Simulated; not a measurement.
# AlNi: starts and ends of a spin-polarised SCF

How much does the result for AlNi depend on the starting moments? The same cell is run from several starts. System: AlNi, its deposited structure (space group Pm-3m, primitive cell doubled); the cell holds 4 atoms. Source: COD entry 9008802; the sample's temperature and pressure aren't taken into account.

Method: DFT PBE+U, PAW, plane waves, scalar-relativistic; U − J = 4.1 eV on Ni d.

## Step 1: The system as given

Symmetry: Pm-3m, No. 221, cubic system. Conventional cell: a = 2.881 Å, b = 2.881 Å, c = 2.881 Å, α = 90.00°, β = 90.00°, γ = 90.00°. Al (site symmetry m-3m) is surrounded by 8 Ni at 2.50 Å. Ni (site symmetry m-3m) is surrounded by 8 Al at 2.50 Å.

As a file:

```cif
data_structure
_symmetry_space_group_name_H-M 'P 1'
_symmetry_Int_Tables_number 1
_cell_length_a 2.8810
_cell_length_b 5.7620
_cell_length_c 2.8810
_cell_angle_alpha 90.000
_cell_angle_beta 90.000
_cell_angle_gamma 90.000
_cell_volume 47.83
loop_
_atom_site_label
_atom_site_type_symbol
_atom_site_fract_x
_atom_site_fract_y
_atom_site_fract_z
_atom_site_occupancy
Al1 Al 0.00000 0.00000 0.00000 1
Al2 Al 0.00000 0.50000 0.00000 1
Ni1 Ni 0.50000 0.25000 0.50000 1
Ni2 Ni 0.50000 0.75000 0.50000 1
```

Labels such as Ni4 number the atoms in the order of the input file.

The first starts: parallel moments, plain SCF; opposed moments +-, plain SCF; no spin polarisation; spin on, no moments given (the program may seed its own), plain SCF. Further starts follow from what these give.

A plain SCF has the search for lower states switched off and ends at the first converged state. Ends within 0.2 meV/atom and 0.1 μB count as one state.

Moments by site are taken inside atomic spheres; the rest lies between them.

## Step 2: Parallel moments, plain SCF

Input file input.yaml:

```yaml
crystal:
  lattice:
    - [2.881, 0.0, 0.0]
    - [0.0, 5.762, 0.0]
    - [0.0, 0.0, 2.881]
  atoms:
    - { symbol: Al, position: [0.0, 0.0, 0.0] }
    - { symbol: Al, position: [0.0, 0.5, 0.0] }
    - { symbol: Ni, position: [0.5, 0.25, 0.5], spin: 2.0 }
    - { symbol: Ni, position: [0.5, 0.75, 0.5], spin: 2.0 }
magnetization:
  spin_polarized: true
hamiltonian:
  xc: pbe
  pseudopotentials: { kind: paw }
  hubbard: { sites: [{ species: Ni, l: d, u_eff: 4.1 }] }
basis:
  ecutwfc: 420
kpoints:
  mp_grid: { grid: [9, 5, 9] }
scf:
  occupations: { method: fermi_dirac, width: 0.1 }
  lower_state_search: "off"
output:
  forces: true
  stress: true
```

Run with:

```
> dft run input.yaml --threads 2 --pin off --max-ram 5120MiB --backend cpu --events-out ev --progress --plain --runs-dir out
```

What it wrote, shortened:

```text
Al: projections on atomic orbitals take those of the free atom [Ne] 3s2 3p1, of charge +0.00 (hamiltonian.pseudopotentials.projection_atoms); the dataset's partial waves leave at most 3.3e-8 of an orbital's norm unspanned inside its sphere
Ni: projections on atomic orbitals take those of the free atom [Ne] 3s2 3p6 3d8 4s2, of charge +0.00 (hamiltonian.pseudopotentials.projection_atoms); the dataset's partial waves leave at most 1.6e-6 of an orbital's norm unspanned inside its sphere
[...]
Pseudopotentials: kind: paw
Pseudopotential: Al, paw, valence charge 3, recommended cutoff 420 eV (normal), Al.paw
Pseudopotential: Ni, paw, valence charge 18, recommended cutoff 420 eV (normal), Ni.paw
Functional definition: PBE
[...]
Crystal: 4 atoms, lattice volume = 47.826 Å³
Basis set: ecut = 420 eV, 927 PW (Γ), exchange–correlation on 40×80×40 points (8 copies of the dense FFT grid, shifted against one another)
Bands: 28, of which v1, the nominal top of the filled ones, is band 21 counted from 1 (20 counted from 0)
Symmetry: 32 space group operations
Space group: Pm-3m (ITA 221), of the structure as read, at distance tolerance 3.6e-5 Å
Magnetic group: BNS 221.92 (UNI 1594), of the structure as read, at distance tolerance 3.6e-5 Å
k-points: 45 of 405
[...]
Starting moments: Σ|m| = 4 μB on 2 of 4 sites
[...]
SCF iter   1: F=—  HF=-12752.111328 eV  |F-HF|=—  |Δ(HF+E_count)|=         —  Δρ=2.03e-1 (↑7.32e-2 ↓2.03e-1)  dr2=7.62e0  dr2_m=8.11e0  M=0.730 μB ∫|m|=1.241 μB  β_m=0.30  ethr=3.10e-3  ⟨swp⟩=5.5  Hψ=10404  notcnv=0
[...]
WARN: the starting moments were not kept: the SCF closed with an absolute magnetisation of 1.9e-6 μB, where they sum to 4 μB in size (2 sites). That is at most 0.1 of that sum. Measured as dr2_m measures the in/out step, that magnetisation stands 2.6e-12 eV from none, at or under the [...]
the last iteration of the SCF fills more bands at one k-point than at another: 20 at σ=↑ k=10 and 22 at σ=↑ k=3; 20 at σ=↓ k=10 and 22 at σ=↓ k=3 (a band counts as filled where it holds over half of its capacity, the bands of one level by their mean; [...]
SCF converged after 13 iterations
Magnetization: 0.0000 μB (21.0000 up, 21.0000 down)
Absolute magnetization: 0.0000 μB (∫|ρ↑−ρ↓|, with the PAW one-centre terms)
Spin contamination: 0.0000 ħ² per cell (⟨S²⟩ above its minimum at these occupations)
Per-site moments (μB) at R_I (Å): [(1.1494636587953457e-9, 1.0291954151749743), (1.1494636587953457e-9, 1.0291954151749743), (5.311905649924188e-7, 1.0291954151749743), (5.311905649924188e-7, 1.0291954151749743)]
Free energy (F): -12753.477629 eV
[...]
E sigma→0 (E₀):  -12753.456639 eV
Entropy (-TS):   -0.041981 eV (-10.495 meV/atom)
Fermi energy:    13.698229 eV
[...]
--- Forces (eV/Å), atoms counted from 1 ---
  atom   1  Al    -0.00000000    -0.00000000    -0.00000000
  atom   2  Al    -0.00000000    -0.00000000    -0.00000000
  atom   3  Ni     0.00000000     0.00000000     0.00000000
  atom   4  Ni     0.00000000     0.00000000     0.00000000
[...]
--- Stress (GPa, compression-positive) ---
        1.193856       0.000000       0.000000
        0.000000       0.893347       0.000000
        0.000000       0.000000       1.193856
  P = ⅓ Tr σ = 1.0937 GPa (10.937 kbar)
Occupation matrices written to <dir>
```

Wall time 3.6 s (2 threads of Intel Xeon 6975P-C (Granite Rapids), shared host); peak memory 0.45 GiB.

End: non-magnetic, no gap on the k-mesh.

## Step 3: Opposed moments +-, plain SCF

input.yaml: that of step 2 with these lines changed.

```diff
@@ -9,3 +9,3 @@
     - { symbol: Ni, position: [0.5, 0.25, 0.5], spin: 2.0 }
-    - { symbol: Ni, position: [0.5, 0.75, 0.5], spin: 2.0 }
+    - { symbol: Ni, position: [0.5, 0.75, 0.5], spin: -2.0 }
 magnetization:
```

Run with:

```
> dft run input.yaml --threads 2 --pin off --max-ram 5120MiB --backend cpu --events-out ev --progress --plain --runs-dir out
```

What it wrote, shortened:

```text
[... 14 lines as in an earlier run ...]
Symmetry: 16 space group operations
Space group: P4/mmm (ITA 123), of the structure as read, at distance tolerance 3.6e-5 Å
Magnetic group: BNS 123.348 (UNI 1008), of the structure as read, at distance tolerance 3.6e-5 Å
[... 7 lines as in an earlier run ...]
Starting moments: Σ|m| = 4 μB on 2 of 4 sites
Starting magnetic order: antiferromagnet; a translation exchanges its spin sublattices: spin-degenerate at every k-point
[... 2 lines as in an earlier run ...]
spin-down is spin-up translated by (0, 0.5, 0): one eigenproblem is solved per k-point and the antiferromagnetic symmetry of the starting moments is kept exactly by this SCF (crystal.symmetry.spin_inversion_symmetry: false solves both channels; [...]
SCF iter   1: F=—  HF=-12752.114519 eV  |F-HF|=—  |Δ(HF+E_count)|=         —  Δρ=1.52e-1 (↑1.52e-1 ↓1.52e-1)  dr2=7.66e0  dr2_m=8.02e0  M=0.000 μB ∫|m|=1.222 μB  β_m=0.30  ethr=3.10e-3  ⟨swp⟩=5.1  Hψ=5136  notcnv=0
[...]
[... 1 line as in an earlier run ...]
[...]
WARN: the starting moments were not kept: the SCF closed with an absolute magnetisation of 1.2e-6 μB, where they sum to 4 μB in size (2 sites). That is at most 0.1 of that sum. Measured as dr2_m measures the in/out step, that magnetisation stands 9.1e-13 eV from none, at or under the [...]
[... 1 line as in an earlier run ...]
[...]
SCF converged after 13 iterations
Magnetization: 0.0000 μB (21.0000 up, 21.0000 down)
Absolute magnetization: 0.0000 μB (∫|ρ↑−ρ↓|, with the PAW one-centre terms)
Spin contamination: 0.0000 ħ² per cell (⟨S²⟩ above its minimum at these occupations)
Per-site moments (μB) at R_I (Å): [(-9.937578581323416e-17, 1.0291954151749743), (9.937577967289525e-17, 1.0291954151749743), (3.0641621895005646e-7, 1.0291954151749743), (-3.0641621895005646e-7, 1.0291954151749743)]
Free energy (F): -12753.477629 eV
[...]
E sigma→0 (E₀):  -12753.456639 eV
Entropy (-TS):   -0.041981 eV (-10.495 meV/atom)
Fermi energy:    13.698231 eV
[... 28 lines left out: energy terms, forces, stress ...]
Occupation matrices written to <dir>
```

Run time: 3 s. Hardware: 2 threads of Intel Xeon 6975P-C (Granite Rapids), shared host; peak memory 0.46 GiB.

The run ends in the same state as step 2 (non-magnetic); it took 13 iterations.

## Step 4: No spin polarisation

input.yaml: that of step 3 with these lines changed.

```diff
@@ -8,6 +8,4 @@
     - { symbol: Al, position: [0.0, 0.5, 0.0] }
-    - { symbol: Ni, position: [0.5, 0.25, 0.5], spin: 2.0 }
-    - { symbol: Ni, position: [0.5, 0.75, 0.5], spin: -2.0 }
-magnetization:
-  spin_polarized: true
+    - { symbol: Ni, position: [0.5, 0.25, 0.5] }
+    - { symbol: Ni, position: [0.5, 0.75, 0.5] }
 hamiltonian:
@@ -26 +24,5 @@
   stress: true
+  write_density: true
+  write_potential: true
+  elf: true
+  volumetric_format: npy
```

Run with:

```
> dft run input.yaml --threads 2 --pin off --max-ram 5120MiB --backend cpu --events-out ev --progress --plain --runs-dir out
```

What it wrote, shortened:

```text
[... 13 lines as in an earlier run ...]
Bands: 26, of which v1, the nominal top of the filled ones, is band 21 counted from 1 (20 counted from 0)
[... 8 lines as in an earlier run ...]
[...]
[... 2 lines as in an earlier run ...]
SCF iter   1: F=—  HF=-12754.554984 eV  |F-HF|=—  |Δ(HF+E_count)|=         —  Δρ=1.56e-1  dr2=9.38e0  ethr=3.10e-3  ⟨swp⟩=5.1  Hψ=4723  notcnv=0
[...]
SCF iter   9: F=-12753.477629 eV  HF=-12753.477629 eV  |F-HF|=6.12e-9  |Δ(HF+E_count)|=   2.37e-7  Δρ=4.54e-6  dr2=9.00e-9  ethr=2.38e-10  ⟨swp⟩=7.4  Hψ=7863  notcnv=0
the last iteration of the SCF fills more bands at one k-point than at another: 20 at k=10 and 22 at k=3 (a band counts as filled where it holds over half of its capacity, the bands of one level by their mean; [...]
SCF converged after 9 iterations
Free energy (F): -12753.477629 eV
[...]
E sigma→0 (E₀):  -12753.456639 eV
Entropy (-TS):   -0.041980 eV (-10.495 meV/atom)
Fermi energy:    13.698211 eV
[... 33 lines left out: energy terms, forces, stress, bands ...]
Occupation matrices written to <dir>
```

Run time: 2.5 s. Hardware: 2 threads of Intel Xeon 6975P-C (Granite Rapids), shared host; peak memory 0.41 GiB.

The run ends in the same state as step 2 (non-magnetic); it took 9 iterations.

## Step 5: Spin on, no moments given (the program may seed its own), plain SCF

input.yaml: that of step 4 with these lines changed.

```diff
@@ -24,5 +24,3 @@
   stress: true
-  write_density: true
-  write_potential: true
-  elf: true
-  volumetric_format: npy
+magnetization:
+  spin_polarized: true
```

Run with:

```
> dft run input.yaml --threads 2 --pin off --max-ram 5120MiB --backend cpu --events-out ev --progress --plain --runs-dir out
```

What it wrote, shortened:

```text
[... 2 lines as in an earlier run ...]
band count auto-derived: 27 (N_el = 42.0; filled up to band 21; 26 by the electrons, moments and atoms)
[... 11 lines as in an earlier run ...]
Bands: 27, of which v1, the nominal top of the filled ones, is band 21 counted from 1 (20 counted from 0)
[... 8 lines as in an earlier run ...]
[...]
[... 2 lines as in an earlier run ...]
SCF iter   1: F=—  HF=-12754.554938 eV  |F-HF|=—  |Δ(HF+E_count)|=         —  Δρ=7.82e-2 (↑7.82e-2 ↓7.82e-2)  dr2=9.39e0  dr2_m=0.00e0  M=0.000 μB ∫|m|=0.000 μB  β_m=0.30  ethr=3.10e-3  ⟨swp⟩=5.2  Hψ=4956  notcnv=0  defer=1
[...]
[... 1 line as in an earlier run ...]
[...]
SCF iter  13: F=-12753.477629 eV  HF=-12753.477629 eV  |F-HF|=3.85e-8  |Δ(HF+E_count)|=   2.15e-7  Δρ=5.82e-6 (↑5.82e-6 ↓5.82e-6)  dr2=4.60e-8  dr2_m=0.00e0  M=0.000 μB ∫|m|=0.000 μB  ethr=2.38e-10  ⟨swp⟩=3.0  Hψ=4393  notcnv=0
[... 1 line as in an earlier run ...]
[...]
SCF converged after 13 iterations
Magnetization: 0.0000 μB (21.0000 up, 21.0000 down)
Absolute magnetization: 0.0000 μB (∫|ρ↑−ρ↓|)
Spin contamination: 0.0000 ħ² per cell (⟨S²⟩ above its minimum at these occupations)
Per-site moments (μB) at R_I (Å): [(0.0, 1.0291954151749743), (0.0, 1.0291954151749743), (0.0, 1.0291954151749743), (0.0, 1.0291954151749743)]
Free energy (F): -12753.477629 eV
[...]
E sigma→0 (E₀):  -12753.456639 eV
Entropy (-TS):   -0.041980 eV (-10.495 meV/atom)
Fermi energy:    13.698184 eV
[... 28 lines left out: energy terms, forces, stress ...]
Occupation matrices written to <dir>
```

Wall time 2.9 s (2 threads of Intel Xeon 6975P-C (Granite Rapids), shared host); peak memory 0.46 GiB.

Nothing new: the 13 iterations lead to the state found in step 2 (non-magnetic).

## Step 6: Parallel moments scaled by 1.5, plain SCF

input.yaml: that of step 5 with these lines changed.

```diff
@@ -8,4 +8,6 @@
     - { symbol: Al, position: [0.0, 0.5, 0.0] }
-    - { symbol: Ni, position: [0.5, 0.25, 0.5] }
-    - { symbol: Ni, position: [0.5, 0.75, 0.5] }
+    - { symbol: Ni, position: [0.5, 0.25, 0.5], spin: 3.0 }
+    - { symbol: Ni, position: [0.5, 0.75, 0.5], spin: 3.0 }
+magnetization:
+  spin_polarized: true
 hamiltonian:
@@ -24,3 +26 @@
   stress: true
-magnetization:
-  spin_polarized: true
```

Run with:

```
> dft run input.yaml --threads 2 --pin off --max-ram 5120MiB --backend cpu --events-out ev --progress --plain --runs-dir out
```

What it wrote, shortened:

```text
[... 13 lines as in an earlier run ...]
Bands: 29, of which v1, the nominal top of the filled ones, is band 21 counted from 1 (20 counted from 0)
[... 10 lines as in an earlier run ...]
Starting moments: Σ|m| = 6 μB on 2 of 4 sites
[... 2 lines as in an earlier run ...]
SCF iter   1: F=—  HF=-12749.082251 eV  |F-HF|=—  |Δ(HF+E_count)|=         —  Δρ=2.41e-1 (↑1.48e-1 ↓2.41e-1)  dr2=4.16e0  dr2_m=1.64e1  M=1.179 μB ∫|m|=1.856 μB  β_m=0.30  ethr=3.10e-3  ⟨swp⟩=6.1  Hψ=11063  notcnv=0
[...]
[... 1 line as in an earlier run ...]
[...]
spin-set hold released at iteration 10 (site moments contracting): the magnetisation degrees of freedom join the quasi-Newton model from the next iteration; the mixer history was flushed
[...]
SCF iter  19: F=-12753.477629 eV  HF=-12753.477629 eV  |F-HF|=1.82e-12  |Δ(HF+E_count)|=   1.05e-9  Δρ=3.15e-7 (↑3.15e-7 ↓2.79e-7)  dr2=2.81e-11  dr2_m=2.68e-11  M=-0.000 μB ∫|m|=0.000 μB  ethr=9.23e-12  ⟨swp⟩=1.5  Hψ=6473  notcnv=0
WARN: the starting moments were not kept: the SCF closed with an absolute magnetisation of 6.8e-6 μB, where they sum to 6 μB in size (2 sites). That is at most 0.1 of that sum. Measured as dr2_m measures the in/out step, that magnetisation stands 3.6e-11 eV from none, at or under the [...]
[... 1 line as in an earlier run ...]
[...]
SCF converged after 19 iterations
Magnetization: -0.0000 μB (21.0000 up, 21.0000 down)
Absolute magnetization: 0.0000 μB (∫|ρ↑−ρ↓|, with the PAW one-centre terms)
Spin contamination: 0.0000 ħ² per cell (⟨S²⟩ above its minimum at these occupations)
Per-site moments (μB) at R_I (Å): [(-9.495844325711844e-8, 1.0291954151749743), (-9.495844325711844e-8, 1.0291954151749743), (-2.220577027425746e-6, 1.0291954151749743), (-2.220577027425746e-6, 1.0291954151749743)]
Free energy (F): -12753.477629 eV
[...]
E sigma→0 (E₀):  -12753.456639 eV
Entropy (-TS):   -0.041981 eV (-10.495 meV/atom)
Fermi energy:    13.698232 eV
[... 28 lines left out: energy terms, forces, stress ...]
Occupation matrices written to <dir>
```

Wall time 5.7 s (2 threads of Intel Xeon 6975P-C (Granite Rapids), shared host); peak memory 0.46 GiB.

The run ends in the same state as step 2 (non-magnetic); it took 19 iterations.

## Step 7: The runs side by side

```tsv
step	iterations	state	moments of Ni3 Ni4 (μB)	total (μB)	gap (eV)	pressure (GPa)	above lowest (meV/atom)
2	13	1	0.00 0.00	0.00	none	1.1	0.0
3	13	1	0.00 0.00	0.00	none	1.1	0.0
4	9	1	0.00 0.00	0.00	none	1.1	0.0
5	13	1	0.00 0.00	0.00	none	1.1	0.0
6	19	1	0.00 0.00	0.00	none	1.1	0.0
```

States are numbered from the lowest. Starts by step: 2 parallel moments, plain SCF; 3 opposed moments +-, plain SCF; 4 no spin polarisation; 5 spin on, no moments given (the program may seed its own), plain SCF; 6 parallel moments scaled by 1.5, plain SCF.

The 5 runs of this session took 18 s in all, from 2.5 s to 5.7 s each.

Decimal logarithm of the largest residual (eV) by iteration, counted through all cycles of a run:

```tsv
iteration	step 2	step 3	step 4	step 5	step 6
1	0.9	0.9	1.0	1.0	1.2
2	0.8	0.8	0.5	0.1	0.9
3	0.7	0.7	0.1	-0.2	0.7
4	1.1	1.0	-1.1	-0.1	0.5
5	-0.7	-0.6	-1.9	-0.7	0.4
6	-1.3	-1.3	-2.9	-1.2	0.1
8	-3.2	-3.3	-5.8	-3.1	-0.2
9	-5.2	-5.4	-8.0	-2.7	-0.3
11	-7.5	-7.5	-	-4.6	-0.6
12	-8.6	-9.4	-	-6.0	-0.2
14	-	-	-	-	-2.0
16	-	-	-	-	-4.5
17	-	-	-	-	-6.7
19	-	-	-	-	-10.6
```

## Step 8: Summary of results

| quantity | value |
| --- | --- |
| distinct states | 1 from 5 converged runs |
| lowest state | non-magnetic |
| total moment | 0.00 μB per cell |
| gap on the k-mesh | none |
| pressure | 1.1 GPa |
| largest force | 0.000 eV/Å |

In words: 5 runs converged, all to one state. Spin polarisation gains nothing here: every starting moment dies out. A lower state than any found can't be excluded.
